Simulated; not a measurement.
# PbS: stress in a strained cell

Aim: deform PbS (equal xx and yy strain of -3 %) and compute stress, forces and field gradients with LAPW, PAW and all-electron datasets made for the crystal.

Method: DFT LDA, scalar-relativistic.

## 1. The starting structure

The structure is cubic, space group Fm-3m (No. 225). The conventional cell has a = 5.930 Å, b = 5.930 Å, c = 5.930 Å, α = 90.00°, β = 90.00°, γ = 90.00°. Pb (site symmetry m-3m) is surrounded by 6 S at 2.96 to 2.97 Å. S (site symmetry m-3m) is surrounded by 6 Pb at 2.96 to 2.97 Å.

As a file:

```cif
data_structure
_symmetry_space_group_name_H-M 'Fm-3m'
_symmetry_Int_Tables_number 225
_cell_length_a 5.9300
_cell_length_b 5.9300
_cell_length_c 5.9300
_cell_angle_alpha 90.000
_cell_angle_beta 90.000
_cell_angle_gamma 90.000
_cell_volume 208.53
loop_
_atom_site_label
_atom_site_type_symbol
_atom_site_symmetry_multiplicity
_atom_site_Wyckoff_symbol
_atom_site_fract_x
_atom_site_fract_y
_atom_site_fract_z
_atom_site_occupancy
Pb1 Pb 4 a 0.00000 0.00000 0.00000 1
S1 S 4 b 0.50000 0.00000 0.00000 1
```

The file gives the conventional cell by its symmetry; the runs use the cell typed in the input.

Atoms are numbered in the order of the input: Pb1, S2.

## 2. The deformed structure

Space group Fm-3m before, I4/mmm after.

## 3. LAPW, all electrons

File input.yaml:

```yaml
crystal:
  lattice:
    - [0.0, 2.87605, 2.965]
    - [2.87605, 0.0, 2.965]
    - [2.87605, 2.87605, 0.0]
  atoms:
    - { symbol: Pb, position: [0.0, 0.0, 0.0] }
    - { symbol: S, position: [0.5, 0.5, 0.5] }
kpoints:
  mp_grid: { grid: [8, 8, 8] }
  band_path:
    path:
      - [0.0, 0.0, 0.0]
      - [0.0, 0.5, 0.5]
      - [0.25, 0.75, 0.5]
      - [0.0, 0.5, 0.0]
      - [0.0, 0.0, 0.0]
      - [0.5, 0.5, 0.0]
      - [0.3676125, 0.6323875, 0.0]
      - [-0.3676125, 0.3676125, 0.0]
      - [0.0, 0.0, 0.0]
    npoints: 5
scf:
  occupations: { method: fermi_dirac, width: 0.01 }
hamiltonian:
  xc: lda
  pseudopotentials: { kind: all_electron, lapw: { basis_error: 0.0005 } }
output:
  forces: true
  stress: true
  eigenvalues: true
```

Command:

```
$ dft run input.yaml --threads 1 --pin off --max-ram 3072MiB --backend cpu --events-out ev --progress --plain --runs-dir out
```

What it wrote, cut to the lines that bear on the results:

```text
LAPW: plane waves up to 7.337 Å⁻¹, error target 5.0e-4 eV per atom; small_component_spin mean_spin; S in spheres of 1.263 Å, 14 of its electrons in bands, Dirac shells []; Pb in spheres of 1.613 Å, 36 of its electrons in bands, Dirac shells []
[...]
Pseudopotentials: kind: all_electron
Pseudopotential: Pb, LAPW, valence charge 36, Koelling and Harmon's equation, gaussian nucleus
Pseudopotential: S, LAPW, valence charge 14, Koelling and Harmon's equation, gaussian nucleus
Functional definition: SPW92
[...]
Crystal: 2 atoms, lattice volume = 49.051 Å³
Basis set: ecut = 205.08152909291496 eV, 331 PW (Γ), exchange–correlation at level 2
Bands: 30, of which v1, the nominal top of the filled ones, is band 25 counted from 1 (24 counted from 0)
Symmetry: 16 space group operations
Space group: I4/mmm (ITA 139), of the structure as read, at distance tolerance 3.7e-5 Å
k-points: 59 of 512
[...]
SCF iter   1: F=—  HF=-578594.452072 eV  |F-HF|=—  |Δ(HF+E_count)|=         —  Δρ=3.26e-2  dr2=1.14e0  ethr=2.28e-3  ⟨swp⟩=2.0  Hψ=11012  notcnv=0
[...]
SCF iter   7: F=-578594.037173 eV  HF=-578594.037173 eV  |F-HF|=4.19e-9  |Δ(HF+E_count)|=   4.24e-7  Δρ=4.83e-6  dr2=1.18e-8  ethr=4.45e-9  ⟨swp⟩=2.0  Hψ=5252  notcnv=0
[...]
NSCF: frozen V_eff on 41 k-points
SCF converged after 7 iterations
Free energy (F): -578594.037173 eV
[...]
E sigma→0 (E₀):  -578594.037110 eV
Entropy (-TS):   -0.000124 eV (-0.062 meV/atom)
Fermi energy:    12.441480 eV
[...]
--- Forces (eV/Å), atoms counted from 1 ---
  atom   1  Pb     0.00000000     0.00000000     0.00000000
  atom   2  S      0.00000000     0.00000000     0.00000000
[...]
--- Stress (GPa, compression-positive) ---
        2.711058       0.000000       0.000000
        0.000000       2.711058       0.000000
        0.000000       0.000000      -1.778626
  P = ⅓ Tr σ = 1.2145 GPa (12.145 kbar)
--- Band table (eV; the first three rows and the last of 59) ---
[...]
```

Run time: 10 s. Hardware: 1 thread of Intel Xeon 6975P-C (Granite Rapids), shared host; peak memory 0.41 GiB.

This run gives: pressure 1.21 GPa; gap 0.04 eV, direct at N.

## 4. PAW on the default files

File input.yaml:

```yaml
crystal:
  lattice:
    - [0.0, 2.87605, 2.965]
    - [2.87605, 0.0, 2.965]
    - [2.87605, 2.87605, 0.0]
  atoms:
    - { symbol: Pb, position: [0.0, 0.0, 0.0] }
    - { symbol: S, position: [0.5, 0.5, 0.5] }
kpoints:
  mp_grid: { grid: [8, 8, 8] }
scf:
  occupations: { method: fermi_dirac, width: 0.01 }
hamiltonian:
  xc: lda
  pseudopotentials: { kind: paw }
output:
  forces: true
  stress: true
  eigenvalues: true
  efg: { contact_densities: true }
```

Command:

```
$ dft run input.yaml --threads 1 --pin off --max-ram 3072MiB --backend cpu --events-out ev --progress --plain --runs-dir out
```

What it wrote, cut to the lines that bear on the results:

```text
Pb: output.efg is read without spin–orbit coupling, which moves field gradients at and beside such atoms by some per cent and up to a factor of two; PAW files take it under magnetization.noncollinear and magnetization.spin_orbit
[...]
Pseudopotentials: kind: paw
Pseudopotential: Pb, paw, valence charge 14, recommended cutoff 420 eV (normal)
Pseudopotential: S, paw, valence charge 6, recommended cutoff 420 eV (normal)
[... 1 set-up line as earlier in the session ...]
[...]
Crystal: 2 atoms, lattice volume = 49.051 Å³
Basis set: ecut = 420 eV, 949 PW (Γ)
Bands: 14, of which v1, the nominal top of the filled ones, is band 10 counted from 1 (9 counted from 0)
[... 2 set-up lines as earlier in the session ...]
k-points: 59 of 512
[...]
--- Forces (eV/Å), atoms counted from 1 ---
  atom   1  Pb     0.00000000     0.00000000    -0.00000000
  atom   2  S      0.00000000     0.00000000     0.00000000
[...]
--- Stress (GPa, compression-positive) ---
        2.700331       0.000000       0.000000
        0.000000       2.700331       0.000000
        0.000000       0.000000      -1.790315
  P = ⅓ Tr σ = 1.2034 GPa (12.034 kbar)
--- PAW observables at the nuclei: V_zz in 10²¹ V/m², potentials from the cell's mean, atoms counted from 1 ---
  atom   1  Pb V_zz =    +9.790673   η = 0.0000   by run symmetry: allowed
            electrostatic potential = -17479.138945 V   contact ρ = 16469322.350759 e/Å³
  atom   2  S  V_zz =    +0.395112   η = 0.0000   by run symmetry: allowed
            electrostatic potential = -1637.643871 V   contact ρ = 19607.532719 e/Å³
--- Band table (eV; the first three rows and the last of 59) ---
  k-point 0: bands = ["-7.7236", "-7.7193", "-7.7191", "-7.7191", "-7.7063", "-5.0320", "3.1303", "6.5771", "6.5771", "6.8307", "13.9155", "14.6385", "14.6385", "15.4862"]
[...]
```

Run time: 2.6 s. Hardware: 1 thread of Intel Xeon 6975P-C (Granite Rapids), shared host; peak memory 0.46 GiB.

Read from it: pressure 1.20 GPa; gap on the k mesh 0.03 eV; Vzz Pb1 9.79 (η = 0.00), S2 0.40 (η = 0.00) (10²¹ V/m²).

## 5. All-electron PAW on datasets made for the crystal

Edit input.yaml of step 4 so:

```diff
@@ -14,3 +14,3 @@
   xc: lda
-  pseudopotentials: { kind: paw }
+  pseudopotentials: { kind: all_electron, datasets: crystal }
 output:
```

Command:

```
$ dft run input.yaml --threads 1 --pin off --max-ram 3072MiB --backend cpu --events-out ev --progress --plain --runs-dir out
```

What it wrote, cut to the lines that bear on the results:

```text
[...]
Pb: output.efg is read without spin–orbit coupling, which moves field gradients at and beside such atoms by some per cent and up to a factor of two; PAW files take it under magnetization.noncollinear and magnetization.spin_orbit
[...]
[... 1 set-up line as earlier in the session ...]
Pseudopotential: Pb, paw, valence charge 14, recommended cutoff 260 eV (normal), Koelling and Harmon's equation, gaussian nucleus
Pseudopotential: S, paw, valence charge 6, recommended cutoff 260 eV (normal), Koelling and Harmon's equation, gaussian nucleus
[... 1 set-up line as earlier in the session ...]
[...]
Crystal: 2 atoms, lattice volume = 49.051 Å³
Basis set: ecut = 260 eV, 475 PW (Γ)
Bands: 14, of which v1, the nominal top of the filled ones, is band 10 counted from 1 (9 counted from 0)
[... 2 set-up lines as earlier in the session ...]
[...]
--- Forces (eV/Å), atoms counted from 1 ---
  atom   1  Pb    -0.00000000     0.00000000     0.00000000
  atom   2  S      0.00000000     0.00000000     0.00000000
[...]
--- Stress (GPa, compression-positive) ---
        2.710905       0.000000       0.000000
        0.000000       2.710905       0.000000
        0.000000       0.000000      -1.778756
  P = ⅓ Tr σ = 1.2144 GPa (12.144 kbar)
--- PAW observables at the nuclei: V_zz in 10²¹ V/m², potentials from the cell's mean, atoms counted from 1 ---
  atom   1  Pb V_zz =    +9.982614   η = 0.0000   by run symmetry: allowed
            electrostatic potential = -17472.313915 V   contact ρ = 16457539.179519 e/Å³
  atom   2  S  V_zz =    +0.388633   η = 0.0000   by run symmetry: allowed
            electrostatic potential = -1634.382301 V   contact ρ = 19625.324552 e/Å³
--- Band table (eV; the first three rows and the last of 59) ---
  k-point 0: bands = ["-4.4807", "-4.4781", "-4.4760", "-4.4760", "-4.4658", "-1.7858", "6.3787", "9.8221", "9.8221", "10.0760", "17.1609", "17.8833"]
[...]
```

It took 4.5 s on 1 thread of Intel Xeon 6975P-C (Granite Rapids), shared host; peak memory 0.48 GiB.

Result: pressure 1.21 GPa; gap on the k mesh 0.04 eV; Vzz Pb1 9.98 (η = 0.00), S2 0.39 (η = 0.00) (10²¹ V/m²).

## 6. Side by side

Stress (GPa, compression positive):

| method | xx | yy | zz | yz | xz | xy |
| --- | --- | --- | --- | --- | --- | --- |
| LAPW | 2.71 | 2.71 | -1.78 | 0.00 | 0.00 | 0.00 |
| PAW | 2.70 | 2.70 | -1.79 | 0.00 | 0.00 | 0.00 |
| crystal datasets | 2.71 | 2.71 | -1.78 | 0.00 | 0.00 | 0.00 |

| method | pressure (GPa) | gap on the k mesh (eV) | Vzz Pb1 (10²¹ V/m²) | Vzz S2 (10²¹ V/m²) | SCF cycles, all passes |
| --- | --- | --- | --- | --- | --- |
| LAPW | 1.21 | 0.04 | – | – | 7 |
| PAW | 1.20 | 0.03 | 9.79 | 0.40 | 6 |
| crystal datasets | 1.21 | 0.04 | 9.98 | 0.39 | 8 |

## 7. What came out

| quantity | value |
| --- | --- |
| pressure | LAPW 1.21, PAW 1.20, crystal datasets 1.21 GPa |
| largest shear or deviatoric stress (LAPW) | 2.99 GPa |

What this shows: The largest part of the stress beyond the pressure is 2.99 GPa in size, in the zz component; the atoms are carried along and not relaxed. No run of the undeformed cell stands beside it, so the pressure holds what the given cell had before the change. PAW: stress within 0.01 GPa of LAPW. Crystal datasets: stress within 0.01 GPa of LAPW. Spin-orbit coupling is left out, though the cell holds Pb; in elements this heavy it can shift bands and gaps by tenths of an eV.
